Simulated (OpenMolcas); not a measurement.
# Ho⁴⁺: CASSCF and CASPT2 terms and fine-structure levels, part 4 of 4

Wanted: the level scheme of Ho⁴⁺ from active-space wave functions, then second-order correlation under several settings.

OpenMolcas 26.06; ANO-RCC-VQZP, DKH2, active space 9 electrons in 7 orbitals (4f), orbitals: ground spin, each parity.

## (9) CASPT2: IPEA 0.15, imaginary shift 0.2 (closed shells correlated: 4d 5s 5p), extended multistate

File a.inp:

```
>>> COPY JOB001 $Project.JobIph
&CASPT2
XMultistate=21 1 2 3 4 5 6 7 8 9 10 11 12 13 14 15 16 17 18 19 20 21
Frozen=9 9
IPEA=0.15
Imaginary=0.2
MaxIter=60
WThr=0.0 0.3 0.05
PrWF=0.5
NoMix
>>> COPY JOB002 $Project.JobIph
&CASPT2
XMultistate=108 1 2 3 4 5 6 7 8 9 10 11 12 13 14 15 16 17 18 19 20 21
22 23 24 25 26 27 28 29 30 31 32 33 34 35 36 37 38 39 40 41 42 43 44 45
46 47 48 49 50 51 52 53 54 55 56 57 58 59 60 61 62 63 64 65 66 67 68 69
70 71 72 73 74 75 76 77 78 79 80 81 82 83 84 85 86 87 88 89 90 91 92 93
94 95 96 97 98 99 100 101 102 103 104 105 106 107 108
Frozen=9 9
IPEA=0.15
Imaginary=0.2
MaxIter=60
WThr=0.0 0.3 0.05
PrWF=0.5
NoMix
>>> COPY JOB003 $Project.JobIph
&CASPT2
XMultistate=63 1 2 3 4 5 6 7 8 9 10 11 12 13 14 15 16 17 18 19 20 21 22
23 24 25 26 27 28 29 30 31 32 33 34 35 36 37 38 39 40 41 42 43 44 45 46
47 48 49 50 51 52 53 54 55 56 57 58 59 60 61 62 63
Frozen=9 9
IPEA=0.15
Imaginary=0.2
MaxIter=60
WThr=0.0 0.3 0.05
PrWF=0.5
NoMix
```

What it wrote:

```text
Orbital specifications:
      -----------------------

      Symmetry species                           1   2
                                                ag  au
      Frozen orbitals                            9   9
      Inactive orbitals                          6   3
      Active orbitals                            0   7
      Secondary orbitals                        51  55
      Deleted orbitals                           0   0
      Number of basis functions                 66  74
Type of calculation                        XMS-CASPT2
      Fock operator                              state-average
      IPEA shift                                 0.15
      Real shift                                 0.00
      Imaginary shift                            0.20
      The input orbitals will be transformed to quasi-canonical
      The input states will be rotated to diagonalize the Fock operator
Reference energy:      -12602.1418691238
      E2 (Non-variational):      -1.3189362502
      Shift correction:          -0.0008429992
      E2 (Variational):          -1.3197792495
      Total energy:          -12603.4616483733
      Residual norm:              0.0000003890
      Reference weight:           0.88641
      Contributions to the CASPT2 correlation energy
      Active & Virtual Only:         -0.2716209211
      One Inactive Excited:          -0.6106244460
      Two Inactive Excited:          -0.4366908831
Reference energy:      -12602.1418691238
      E2 (Non-variational):      -1.3345307077
      Shift correction:          -0.0008908545
      E2 (Variational):          -1.3354215623
      Total energy:          -12603.4772906861
      Residual norm:              0.0000005182
      Reference weight:           0.88401
      Contributions to the CASPT2 correlation energy
      Active & Virtual Only:         -0.2800071335
      One Inactive Excited:          -0.6138288915
      Two Inactive Excited:          -0.4406946827
::    XMS-CASPT2 Root  1     Total energy: -12603.46001575
::    XMS-CASPT2 Root  2     Total energy: -12603.45917057
::    XMS-CASPT2 Root  3     Total energy: -12603.45898457
::    XMS-CASPT2 Root  4     Total energy: -12603.45890705
::    XMS-CASPT2 Root  5     Total energy: -12603.45889878
::    XMS-CASPT2 Root  6     Total energy: -12603.45858249
::    XMS-CASPT2 Root  7     Total energy: -12603.45839765
::    XMS-CASPT2 Root  8     Total energy: -12603.45798361
::    XMS-CASPT2 Root  9     Total energy: -12603.45786683
::    XMS-CASPT2 Root 10     Total energy: -12603.45684545
::    XMS-CASPT2 Root 11     Total energy: -12603.45631191
::    XMS-CASPT2 Root 12     Total energy: -12603.43137000
::    XMS-CASPT2 Root 13     Total energy: -12603.43011812
::    XMS-CASPT2 Root 14     Total energy: -12603.42972621
::    XMS-CASPT2 Root 15     Total energy: -12603.42960574
::    XMS-CASPT2 Root 16     Total energy: -12603.42934084
::    XMS-CASPT2 Root 17     Total energy: -12603.42892402
::    XMS-CASPT2 Root 18     Total energy: -12603.42864615
::    XMS-CASPT2 Root 19     Total energy: -12603.32295505
::    XMS-CASPT2 Root 20     Total energy: -12603.32223039
::    XMS-CASPT2 Root 21     Total energy: -12603.32209181
Orbital specifications:
      -----------------------

      Symmetry species                           1   2
                                                ag  au
      Frozen orbitals                            9   9
      Inactive orbitals                          6   3
      Active orbitals                            0   7
      Secondary orbitals                        51  55
      Deleted orbitals                           0   0
      Number of basis functions                 66  74
Type of calculation                        XMS-CASPT2
      Fock operator                              state-average
      IPEA shift                                 0.15
      Real shift                                 0.00
      Imaginary shift                            0.20
      The input orbitals will be transformed to quasi-canonical
      The input states will be rotated to diagonalize the Fock operator
Reference energy:      -12602.0182740234
      E2 (Non-variational):      -1.3251617660
      Shift correction:          -0.0008440512
      E2 (Variational):          -1.3260058172
      Total energy:          -12603.3442798406
      Residual norm:              0.0000003959
      Reference weight:           0.88645
      Contributions to the CASPT2 correlation energy
      Active & Virtual Only:         -0.2771588557
      One Inactive Excited:          -0.6057680084
      Two Inactive Excited:          -0.4422349019
Reference energy:      -12602.0182740234
      E2 (Non-variational):      -1.3212051585
      Shift correction:          -0.0008198424
      E2 (Variational):          -1.3220250009
      Total energy:          -12603.3402990243
      Residual norm:              0.0000003448
      Reference weight:           0.88741
      Contributions to the CASPT2 correlation energy
      Active & Virtual Only:         -0.2736949283
      One Inactive Excited:          -0.6094149708
      Two Inactive Excited:          -0.4380952594
::    XMS-CASPT2 Root  1     Total energy: -12603.33877708
::    XMS-CASPT2 Root  2     Total energy: -12603.33869806
::    XMS-CASPT2 Root  3     Total energy: -12603.33859149
::    XMS-CASPT2 Root  4     Total energy: -12603.33854928
::    XMS-CASPT2 Root  5     Total energy: -12603.33851417
::    XMS-CASPT2 Root  6     Total energy: -12603.33842530
::    XMS-CASPT2 Root  7     Total energy: -12603.33840698
::    XMS-CASPT2 Root  8     Total energy: -12603.33836423
::    XMS-CASPT2 Root  9     Total energy: -12603.33824527
::    XMS-CASPT2 Root 10     Total energy: -12603.33820446
::    XMS-CASPT2 Root 11     Total energy: -12603.33817637
::    XMS-CASPT2 Root 12     Total energy: -12603.33815552
::    XMS-CASPT2 Root 13     Total energy: -12603.33813270
::    XMS-CASPT2 Root 14     Total energy: -12603.33808212
::    XMS-CASPT2 Root 15     Total energy: -12603.33802311
::    XMS-CASPT2 Root 16     Total energy: -12603.33798992
::    XMS-CASPT2 Root 17     Total energy: -12603.33792931
::    XMS-CASPT2 Root 18     Total energy: -12603.33789527
::    XMS-CASPT2 Root 19     Total energy: -12603.33774394
::    XMS-CASPT2 Root 20     Total energy: -12603.33753054
::    XMS-CASPT2 Root 21     Total energy: -12603.33444604
::    XMS-CASPT2 Root 22     Total energy: -12603.33428805
::    XMS-CASPT2 Root 23     Total energy: -12603.33402135
::    XMS-CASPT2 Root 24     Total energy: -12603.33397941
::    XMS-CASPT2 Root 25     Total energy: -12603.33382448
::    XMS-CASPT2 Root 26     Total energy: -12603.33380269
::    XMS-CASPT2 Root 27     Total energy: -12603.33367257
::    XMS-CASPT2 Root 28     Total energy: -12603.33363599
::    XMS-CASPT2 Root 29     Total energy: -12603.33337927
::    XMS-CASPT2 Root 30     Total energy: -12603.33320375
Orbital specifications:
      -----------------------

      Symmetry species                           1   2
                                                ag  au
      Frozen orbitals                            9   9
      Inactive orbitals                          6   3
      Active orbitals                            0   7
      Secondary orbitals                        51  55
      Deleted orbitals                           0   0
      Number of basis functions                 66  74
Type of calculation                        XMS-CASPT2
      Fock operator                              state-average
      IPEA shift                                 0.15
      Real shift                                 0.00
      Imaginary shift                            0.20
      The input orbitals will be transformed to quasi-canonical
      The input states will be rotated to diagonalize the Fock operator
Reference energy:      -12601.9562523731
      E2 (Non-variational):      -1.3210234085
      Shift correction:          -0.0008016991
      E2 (Variational):          -1.3218251076
      Total energy:          -12603.2780774808
      Residual norm:              0.0000002606
      Reference weight:           0.88803
      Contributions to the CASPT2 correlation energy
      Active & Virtual Only:         -0.2751524201
      One Inactive Excited:          -0.6064630283
      Two Inactive Excited:          -0.4394079601
Reference energy:      -12601.9562523731
      E2 (Non-variational):      -1.3191909286
      Shift correction:          -0.0007922958
      E2 (Variational):          -1.3199832244
      Total energy:          -12603.2762355976
      Residual norm:              0.0000002809
      Reference weight:           0.88841
      Contributions to the CASPT2 correlation energy
      Active & Virtual Only:         -0.2724972396
      One Inactive Excited:          -0.6119131208
      Two Inactive Excited:          -0.4347805682
::    XMS-CASPT2 Root  1     Total energy: -12603.27503029
::    XMS-CASPT2 Root  2     Total energy: -12603.27494907
::    XMS-CASPT2 Root  3     Total energy: -12603.27491075
::    XMS-CASPT2 Root  4     Total energy: -12603.27483852
::    XMS-CASPT2 Root  5     Total energy: -12603.27474955
::    XMS-CASPT2 Root  6     Total energy: -12603.27473654
::    XMS-CASPT2 Root  7     Total energy: -12603.27465039
::    XMS-CASPT2 Root  8     Total energy: -12603.27461234
::    XMS-CASPT2 Root  9     Total energy: -12603.27453399
::    XMS-CASPT2 Root 10     Total energy: -12603.27451987
::    XMS-CASPT2 Root 11     Total energy: -12603.27448485
::    XMS-CASPT2 Root 12     Total energy: -12603.27444804
::    XMS-CASPT2 Root 13     Total energy: -12603.27437260
::    XMS-CASPT2 Root 14     Total energy: -12603.27431907
::    XMS-CASPT2 Root 15     Total energy: -12603.27426711
::    XMS-CASPT2 Root 16     Total energy: -12603.27418917
::    XMS-CASPT2 Root 17     Total energy: -12603.27416216
::    XMS-CASPT2 Root 18     Total energy: -12603.26980788
::    XMS-CASPT2 Root 19     Total energy: -12603.26974835
::    XMS-CASPT2 Root 20     Total energy: -12603.26966357
::    XMS-CASPT2 Root 21     Total energy: -12603.26959607
::    XMS-CASPT2 Root 22     Total energy: -12603.26945453
::    XMS-CASPT2 Root 23     Total energy: -12603.26941069
::    XMS-CASPT2 Root 24     Total energy: -12603.26928265
::    XMS-CASPT2 Root 25     Total energy: -12603.26925615
::    XMS-CASPT2 Root 26     Total energy: -12603.26923143
::    XMS-CASPT2 Root 27     Total energy: -12603.26922599
::    XMS-CASPT2 Root 28     Total energy: -12603.26913153
::    XMS-CASPT2 Root 29     Total energy: -12603.26909490
::    XMS-CASPT2 Root 30     Total energy: -12603.26898665
```

Time for this run: 11 min (1 thread of Arm Neoverse V2, shared host).

XMS-CASPT2: lowest energy less the reference's lowest, -1.3165 hartree; reference weights 0.883 to 0.889.

Fine-structure levels, from the RASSI matrix with the averaged CASPT2 term energies on its diagonal:

```json
{"Configuration": "4f⁹", "Term": "⁶H°", "J": "15/2", "E (cm⁻¹)": "0.0", "g": "1.326", "Leading %": "94"}
{"Configuration": "4f⁹", "Term": "⁶H°", "J": "13/2", "E (cm⁻¹)": "4220", "g": "1.277", "Leading %": "96"}
{"Configuration": "4f⁹", "Term": "⁶H°", "J": "11/2", "E (cm⁻¹)": "7130", "g": "1.209", "Leading %": "92"}
{"Configuration": "4f⁹", "Term": "⁶F°", "J": "11/2", "E (cm⁻¹)": "9200", "g": "1.441", "Leading %": "93"}
{"Configuration": "4f⁹", "Term": "⁶H°", "J": "9/2", "E (cm⁻¹)": "9430", "g": "1.075", "Leading %": "94"}
{"Configuration": "4f⁹", "Term": "⁶F°", "J": "9/2", "E (cm⁻¹)": "10970", "g": "1.422", "Leading %": "90"}
{"Configuration": "4f⁹", "Term": "⁶H°", "J": "7/2", "E (cm⁻¹)": "11200", "g": "0.835", "Leading %": "93"}
{"Configuration": "4f⁹", "Term": "⁶H°", "J": "5/2", "E (cm⁻¹)": "12570", "g": "0.306", "Leading %": "93"}
{"Configuration": "4f⁹", "Term": "⁶F°", "J": "7/2", "E (cm⁻¹)": "13260", "g": "1.385", "Leading %": "92"}
{"Configuration": "4f⁹", "Term": "⁶F°", "J": "5/2", "E (cm⁻¹)": "14990", "g": "1.308", "Leading %": "94"}
{"Configuration": "4f⁹", "Term": "⁶F°", "J": "3/2", "E (cm⁻¹)": "15920", "g": "1.073", "Leading %": "92"}
{"Configuration": "4f⁹", "Term": "⁶F°", "J": "1/2", "E (cm⁻¹)": "16390", "g": "-0.603", "Leading %": "91"}
{"Configuration": "4f⁹", "Term": "⁴I°", "J": "15/2", "E (cm⁻¹)": "26600", "g": "1.137", "Leading %": "54"}
{"Configuration": "4f⁹", "Term": "⁴F°", "J": "9/2", "E (cm⁻¹)": "26730", "g": "1.304", "Leading %": "71"}
{"Configuration": "4f⁹", "Term": "⁴G°(1)", "J": "11/2", "E (cm⁻¹)": "29130", "g": "1.264", "Leading %": "91"}
{"Configuration": "4f⁹", "Term": "⁴M°", "J": "21/2", "E (cm⁻¹)": "30420", "g": "1.137", "Leading %": "94"}
{"Configuration": "4f⁹", "Term": "⁴K°", "J": "17/2", "E (cm⁻¹)": "30930", "g": "1.100", "Leading %": "47"}
{"Configuration": "4f⁹", "Term": "⁴I°", "J": "13/2", "E (cm⁻¹)": "31070", "g": "1.074", "Leading %": "71"}
{"Configuration": "4f⁹", "Term": "⁴F°", "J": "7/2", "E (cm⁻¹)": "31820", "g": "1.225", "Leading %": "60"}
{"Configuration": "4f⁹", "Term": "⁴M°", "J": "19/2", "E (cm⁻¹)": "32160", "g": "1.095", "Leading %": "67"}
{"Configuration": "4f⁹", "Term": "⁴P°", "J": "3/2", "E (cm⁻¹)": "33840", "g": "1.659", "Leading %": "35"}
{"Configuration": "4f⁹", "Term": "⁴M°", "J": "15/2", "E (cm⁻¹)": "34280", "g": "0.942", "Leading %": "50"}
{"Configuration": "4f⁹", "Term": "⁶P°", "J": "5/2", "E (cm⁻¹)": "34660", "g": "1.725", "Leading %": "62"}
{"Configuration": "4f⁹", "Term": "⁴I°", "J": "11/2", "E (cm⁻¹)": "34760", "g": "0.953", "Leading %": "83"}
```

## (10) Levels by method

A. CASSCF
B. XMS-CASPT2, IPEA 0 (closed shells correlated: none)
C. XMS-CASPT2, IPEA 0, sigma2 regulariser 0.3 (closed shells correlated: none)
D. XMS-CASPT2, IPEA 0.15, imaginary shift 0.2 (closed shells correlated: 4d 5s 5p)

Energies in cm⁻¹ above each method's lowest level.

| level | A | B | C | D |
| --- | --- | --- | --- | --- |
| 4f⁹ ⁶H°_15/2 | 0.0 | 0.0 | 0.0 | 0.0 |
| 4f⁹ ⁶H°_13/2 | 4211 | 4230 | 4230 | 4220 |
| 4f⁹ ⁶H°_11/2 | 7189 | 7160 | 7160 | 7130 |
| 4f⁹ ⁶H°_9/2 | 9480 | 9440 | 9440 | 9430 |
| 4f⁹ ⁶F°_11/2 | 10998 | 10040 | 10040 | 9200 |
| 4f⁹ ⁶H°_7/2 | 11265 | 11200 | 11200 | 11200 |
| 4f⁹ ⁶H°_5/2 | 12635 | 12560 | 12560 | 12570 |
| 4f⁹ ⁶F°_9/2 | 12689 | 11700 | 11700 | 10970 |
| 4f⁹ ⁶F°_7/2 | 15008 | 14030 | 14030 | 13260 |
| 4f⁹ ⁶F°_5/2 | 16775 | 15780 | 15780 | 14990 |
| 4f⁹ ⁶F°_3/2 | 17757 | 16710 | 16710 | 15920 |
| 4f⁹ ⁶F°_1/2 | 18248 | 17170 | 17170 | 16390 |
| 4f⁹ ⁴I°_15/2 | 27335 | 26580 | 26580 | 26600 |
| 4f⁹ ⁴F°_9/2 | 27866 | 26470 | 26470 | 26730 |
| 4f⁹ ⁴M°_21/2 | 30299 | 30990 | 30990 | 30420 |
| 4f⁹ ⁴G°_11/2(1) | 30509 | 28960 | 28960 | 29130 |
| 4f⁹ ⁴I°_13/2 | 31864 | 31070 | 31070 | 31070 |
| 4f⁹ ⁴M°_19/2 | 32363 | 32860 | 32860 | 32160 |
| 4f⁹ ⁴F°_7/2 | 33138 | 31650 | 31650 | 31820 |
| 4f⁹ ⁴I°_11/2 | 35541 | 34710 | 34710 | 34760 |
| 4f⁹ ⁴M°_17/2 | 36509 | 36750 | 36750 | 36210 |

## (11) What came out

This closing draws on all 4 parts.

| quantity | value |
| --- | --- |
| method | XMS-CASPT2, IPEA 0 (closed shells correlated: none) |
| lowest level | 4f⁹ ⁶H°_15/2, 94 % of that term, g = 1.326 |
| ground level listed by NIST | 6H°15/2 |
| first excited level | 4f⁹ ⁶H°_13/2 at 4230 cm⁻¹ |
| lowest level of another term | 4f⁹ ⁶F°_11/2 at 10040 cm⁻¹ |
| spin-orbit lowering of the lowest level | 7697 cm⁻¹ |
| strongest of the lines computed, by gA (one parity, so forbidden lines), at XMS-CASPT2 energies | 4f⁹ ⁴I°_15/2 → 4f⁹ ⁶H°_15/2, 376.2 nm, A = 3.39e+01 s⁻¹ |

What each method costs and misses:

| method | time of its own steps | time with the reference | mean absolute difference from method B (cm-1) |
| --- | --- | --- | --- |
| A. CASSCF | 84 s | 84 s | 690 |
| B. XMS-CASPT2, IPEA 0, +none | 4.7 min | 6.1 min | 0 |
| C. XMS-CASPT2, IPEA 0, sigma2 regulariser 0.3, +none | 4.8 min | 6.1 min | 7.1e-06 |
| D. XMS-CASPT2, IPEA 0.15, imaginary shift 0.2, +4d 5s 5p | 11 min | 12 min | 340 |

Times are of one thread on a shared host.

What this shows: The multiplet ⁶H° is inverted; its intervals divided by the larger J differ by 40 % of their mean, where Landé's rule for pure LS coupling makes them equal. Second-order correlation (method B) scales the levels of the lowest configuration above 5000 cm⁻¹ by 0.91 to 1.02. Only the configurations of the active space and the roots asked for are present. The quartets, doublets rest on orbitals optimised for another spin in at least one step, which raises them against the optimised states. Not all states of the active space went into the spin-orbit step. CASPT2 does not keep the components of a term degenerate, and the means are used. High states of lower spin are left out of the spin-orbit mixing. Levels of other configurations are missing from the list.
